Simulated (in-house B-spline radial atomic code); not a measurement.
**Ti: ionisation energy by several methods**

Wanted: one ionisation energy, Ti to configuration [Ar] 3d2 4s1, up the ladder of functionals.

Program: in-house B-spline radial atomic code version 1. Level of theory: non-relativistic, several functionals, spin-polarised; spherical all-electron atom at the radial basis limit. These are calculated values, not measurements, unless marked.

### Step 1. Starting point

- element: titanium (Z = 22)
- charge: 0
- electrons: 22
- configuration: [Ar] 3d2 4s2
- nucleus: point

The outer shells:

[Ar] 3d2 4s2
```
[Ar] core
3d [↑ ][↑ ][  ][  ][  ]
4s [↑↓]
```

Where spins are not typed, each open shell is filled with up spins first.

### Step 2. LDA (PW92)

Settings of the run:

```ini
Z = 22
electrons = 22.0
configuration = [Ar] 3d2 4s2
hamiltonian = nr
method = lda,pw
spin_polarised = True
```

### Step 3. BLYP, a GGA

Settings of the run:

```ini
Z = 22
electrons = 22.0
configuration = [Ar] 3d2 4s2
hamiltonian = nr
method = b88,lyp
spin_polarised = True
```

### Step 4. r2SCAN, a meta-GGA

Settings of the run:

```ini
Z = 22
electrons = 22.0
configuration = [Ar] 3d2 4s2
hamiltonian = nr
method = r2scan
spin_polarised = True
```

### Step 5. PBE, a GGA

Settings of the run:

```ini
Z = 22
electrons = 22.0
configuration = [Ar] 3d2 4s2
hamiltonian = nr
method = pbe,pbe
spin_polarised = True
```

### Step 6. LDA (VWN5)

Settings of the run:

```ini
Z = 22
electrons = 22.0
configuration = [Ar] 3d2 4s2
hamiltonian = nr
method = lda,vwn
spin_polarised = True
```

### Step 7. SCAN, a meta-GGA

Settings of the run:

```ini
Z = 22
electrons = 22.0
configuration = [Ar] 3d2 4s2
hamiltonian = nr
method = scan,scan
spin_polarised = True
```

### Step 8. exchange-only LDA

Settings of the run:

```ini
Z = 22
electrons = 22.0
configuration = [Ar] 3d2 4s2
hamiltonian = nr
method = lda,
spin_polarised = True
```

### Step 9. AM05, a GGA

Settings of the run:

```ini
Z = 22
electrons = 22.0
configuration = [Ar] 3d2 4s2
hamiltonian = nr
method = am05
spin_polarised = True
```

The tabulated ionisation energy is 6.82812 ± 1.2e-05 eV (measured; NIST Atomic Spectra Database). What does each method give, and which comes nearest?

**Answer**, as computed:

| method | rung | total energy (hartree) | ΔSCF (eV) | −ε highest (eV) | ΔSCF less tabulated (eV) |
| --- | --- | --- | --- | --- | --- |
| LDA (PW92) | LDA | -847.2954 | 6.885 | 4.268 (4s down) | +0.056 |
| LDA (VWN5) | LDA | -847.3035 | 6.878 | 4.262 (4s down) | +0.050 |
| exchange-only LDA | LDA | -845.5307 | 5.572 | 3.274 (4s down) | -1.256 |
| BLYP | GGA | -849.3724 | 6.773 | 4.059 (4s down) | -0.055 |
| PBE | GGA | -849.1090 | 6.657 | 4.142 (4s down) | -0.171 |
| AM05 | GGA | -847.4435 | 6.566 | 4.073 (4s down) | -0.262 |
| r2SCAN | meta-GGA | -849.2762 | 6.381 | 4.209 (4s down) | -0.447 |
| SCAN | meta-GGA | -849.3863 | 6.396 | 4.218 (4s down) | -0.432 |

**Reading.** Tables give 6.82812 ± 1.2e-05 eV (measured; NIST Atomic Spectra Database) for the ionisation energy. LDA (VWN5) misses by +0.050 eV, the least, and exchange-only LDA by -1.256 eV (18 %), the most. Mean absolute error by rung (exchange-only levels left out): LDA 0.05 eV, GGA 0.16 eV, meta-GGA 0.44 eV. These runs lack relativity altogether, which can outweigh the gaps between the methods, so the nearest may be so by luck. PBE is off by -0.171 eV. Open shells are averaged (over orientations, and over spins where the run is restricted), while tables refer to the lowest levels. For the semilocal functionals minus the highest level recovers only 59 to 66 % of their own ΔSCF value, a mark of self-interaction.

**Sources of the measured values.**

NIST Atomic Spectra Database reports: ionisation energy of Ti 6.82812 eV.

Timing: 8 timed runs behind this needed 0.14 to 1.1 s of wall time each (median 0.17 s), on one thread (processor not recorded).
